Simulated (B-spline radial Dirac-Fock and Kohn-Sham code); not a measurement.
# Po⁶⁵⁺: core levels and X-ray properties

Wanted for the Po⁶⁵⁺ ion: its X-ray form factor and Compton profile and the binding energy of each subshell.

The numbers are computed with B-spline radial Dirac-Fock and Kohn-Sham code (version 2): a free atom or ion on a radial basis; each step names its model.

### Step 1. What is computed

Polonium as Po⁶⁵⁺ in the configuration [Ar] 3d1.

| Quantity | Value |
| --- | --- |
| nuclear charge | 84 |
| electrons | 19 |
| mass number | 209 |
| nuclear rms radius | 5.5628 fm |

### Step 2. Form factor and Compton profile

Model: Dirac-Fock average of configuration, finite nucleus; form factor of the spherical density, Waller-Hartree incoherent function, impulse-approximation Compton profiles.

The run's settings:

```ini
task = scatter
Z = 84
charge = 65
configuration = 1s2 2s2 2p6 3s2 3p6 3d1
mass_number = 209
rms_radius = 5.5628  # fm
s = [0.0, 0.05, 0.1, 0.15, 0.2, 0.25, 0.3, 0.35, 0.4, 0.45, 0.5, 0.6, 0.7, 0.8, 0.9, 1.0, 1.1, 1.2, 1.4, 1.6, 1.8, 2.0, 2.5, 3.0, 3.5, 4.0, 5.0, 6.0]  # 1/A
pz = [0, 0.1, 0.2, 0.3, 0.4, 0.5, 0.6, 0.8, 1.0, 1.2, 1.4, 1.6, 1.8, 2.0, 2.5, 3.0, 4.0, 5.0, 7.0, 10.0, 15.0, 20.0, 30.0, 40.0, 60.0, 100.0]  # a.u.
photon_energy = [2000, 10000, 17479.3, 20000, 100000, 200000, 500000, 1000000]  # eV
```

From the run's result record (rounded, not every field):

```text
{
  "status": "converged",
  "form_factor [e]": [19.0, 18.995, 18.979, 18.952, 18.915, 18.867, 18.809, 18.741, 18.662, 18.574, 18.476, 18.253, 17.995, 17.703, 17.382, 17.034, 16.663, 16.271, 15.439, 14.566, 13.677, 12.796, 10.744, 9.0497, 7.7656, 6.8404, 5.6747, 4.8795],
  "incoherent": [3.7637e-11, 0.0057208, 0.02286, 0.051346, 0.091063, 0.14185, 0.2035, 0.27576, 0.35835, 0.45093, 0.55316, 0.78496, 1.0503, 1.3454, 1.6662, 2.0086, 2.3686, 2.7421, 3.5149, 4.2998, 5.0753, 5.8259, 7.5359, 8.9754, 10.162, 11.135, 12.624, 13.752],
  "compton_total [1/a.u.]": [0.54559, 0.54557, 0.5455, 0.54537, 0.5452, 0.54497, 0.5447, 0.54401, 0.54311, 0.54202, 0.54073, 0.53925, 0.53756, 0.53568, 0.53011, 0.52333, 0.50623, 0.48471, 0.43099, 0.33829, 0.21071, 0.14105, 0.076743, 0.042755, 0.015201, 0.0034324],
  "shells": ["1s1/2", "2s1/2", "2p1/2", "2p3/2", "3s1/2", "3p1/2", "3p3/2", "3d3/2", "3d5/2"],
  "occupation": [2.0, 2.0, 2.0, 4.0, 2.0, 2.0, 4.0, 0.4, 0.6],
  "mean_momentum [a.u.]": [94.353, 34.023, 44.332, 37.562, 18.435, 21.756, 19.816, 23.618, 22.972],
  "r2 [bohr^2]": 0.2904,
  "r_inverse [1/bohr]": 482.14,
  "r1 [bohr]": 1.9161,
  "coherent [b]": [239.45, 223.64, 195.54, 184.76, 36.539, 12.314, 2.4971, 0.67455],
  "incoherent_cross_section [b]": [0.019549, 0.4421, 1.162, 1.4331, 5.629, 6.0284, 5.0423, 3.8714],
  "radial_jk": {
    "3d": {"j0": [1.0, 0.99958, 0.9983, 0.99618, 0.99323, 0.98944, 0.98482, 0.9794, 0.97318, 0.96617, 0.9584, 0.94065, 0.92009, 0.89691, 0.87135, 0.84362, 0.81399, 0.7827, 0.71623, 0.64632, 0.57501, 0.50416, 0.33901, 0.20338, 0.10343, 0.036955, -0.022901, -0.031449], "j2": [0.0, 0.00016988, 0.00067891, 0.0015252, 0.0027058, 0.0042163, 0.0060514, 0.0082044, 0.010668, 0.013432, 0.016488, 0.023431, 0.0314, 0.040283, 0.04996, 0.060303, 0.071175, 0.08244, 0.10559, 0.12866, 0.15066, 0.17071, 0.20835, 0.22469, 0.2209, 0.20216, 0.14457, 0.089292], "j4": [0.0, 1.1412e-08, 1.8244e-07, 9.2227e-07, 2.909e-06, 7.0836e-06, 1.4642e-05, 2.7025e-05, 4.5906e-05, 7.3174e-05, 0.00011092, 0.00022713, 0.00041458, 0.00069528, 0.0010924, 0.0016296, 0.0023302, 0.0032162, 0.0056235, 0.0089807, 0.013361, 0.018774, 0.036273, 0.057251, 0.078121, 0.095555, 0.1131, 0.10849], "r2": 0.023057, "r4": 0.00088269, "r6": 5.0615e-05}
  }
}
```

The scattering functions against s = sin θ / λ:

```tsv
s (1/Å)	f (e)	f / N	S(s)
0	19.00	1.000	0
0.100	18.98	0.999	0.02286
0.200	18.91	0.996	0.09106
0.300	18.81	0.990	0.2035
0.400	18.66	0.982	0.3583
0.500	18.48	0.972	0.5532
0.700	17.99	0.947	1.050
0.900	17.38	0.915	1.666
1.10	16.66	0.877	2.369
1.40	15.44	0.813	3.515
1.80	13.68	0.720	5.075
2.50	10.74	0.565	7.536
3.50	7.766	0.409	10.16
5.00	5.675	0.299	12.62
```

### Step 3. Core and valence levels

Model: Dirac-Fock average of configuration, Delta-SCF, finite nucleus, first-order Breit with its frequency dependence, self-energy and vacuum polarisation.

Recorded inputs:

```ini
task = binding
```

From the run's result record (rounded, not every field):

```text
{
  "status": "converged",
  "shells": ["K", "L1", "L2", "L3", "M1", "M2", "M3", "M4,5"],
  "total_energy_parts [Ha]": [-17554.3448, 25.8809909, -2.5006406, -0.617027368, 22.9705496, -4.80725763],
  "koopmans [eV]": [98885.1, 22062.0, 21412.0, 18913.4, 8582.49, 8314.63, 7667.01, 7275.41],
  "dirac_coulomb [eV]": [98845.4, 22052.2, 21399.1, 18903.2, 8581.21, 8313.0, 7665.76, 7273.71],
  "gaunt [eV]": [-390.735, -45.6621, -73.9472, -47.9332, -11.0282, -18.0654, -11.9598, -6.25358],
  "retardation [eV]": [29.3777, 3.80672, 6.79899, 6.93484, 1.23428, 2.0933, 2.14981, 1.27993],
  "breit_frequency [eV]": [7.93763, -0.517321, -0.275871, 3.40714, -0.170543, -0.24486, 0.866789, 0.00235079],
  "self_energy [eV]": [-238.714, -37.5559, -2.01725, -3.43404, -9.95657, -0.899165, -1.14248, 0.251642],
  "vacuum_polarisation [eV]": [52.5893, 7.84246, 0.648427, -0.23143, 2.03499, 0.203795, -0.0609703, -0.069148],
  "binding [eV]": [98305.8, 21980.2, 21330.3, 18862.0, 8563.32, 8296.09, 7655.61, 7268.92],
  "mean_radius [bohr]": [0.0155365, 0.0641004, 0.0524926, 0.0613636, 0.158627, 0.148862, 0.162515, 0.142962]
}
```

total_energy_parts: Dirac-Coulomb, Gaunt, retardation, frequency dependence, self-energy, vacuum polarisation. 

The binding energies by parts, in eV; the parts add up.

```tsv
level	-ε	relaxation	Breit	QED	binding
1s	98885.1	-39.71	-353.42	-186.12	98305.8
2s	22062.0	-9.72	-42.37	-29.71	21980.2
2p1/2	21412.0	-12.90	-67.42	-1.37	21330.3
2p3/2	18913.4	-10.17	-37.59	-3.67	18862.0
3s	8582.5	-1.28	-9.96	-7.92	8563.3
3p1/2	8314.6	-1.63	-16.22	-0.70	8296.1
3p3/2	7667.0	-1.25	-8.94	-1.20	7655.6
3d	7275.4	-1.70	-4.97	0.18	7268.9
```

### Step 4. What came out

| quantity | value |
| --- | --- |
| rms radius of the electron cloud | 0.124 bohr |
| form factor halves at | 2.9 1/Å |
| Compton profile at zero | 0.5456 1/a.u. |
| deepest level listed, K (1s) | 98305.8 eV |
| least bound, M4,5 (3d) | 7268.9 eV |
| ionisation energy, NIST (theoretical) | 7350.00 eV |

What this shows: f falls from 19 to half of that at s = 2.9 1/Å. Incoherent scattering outweighs coherent from 500 keV on, among the energies asked. The K (1s) level lies 39.7 eV under Koopmans' value by relaxation alone; Breit gives -353.42 and QED -186.12 eV. NIST's ionisation energy differs by +81.08 eV from the least binding energy; the calculation averages open shells over their j components and terms. The Hartree-Fock and Dirac-Fock values hold no electron correlation.
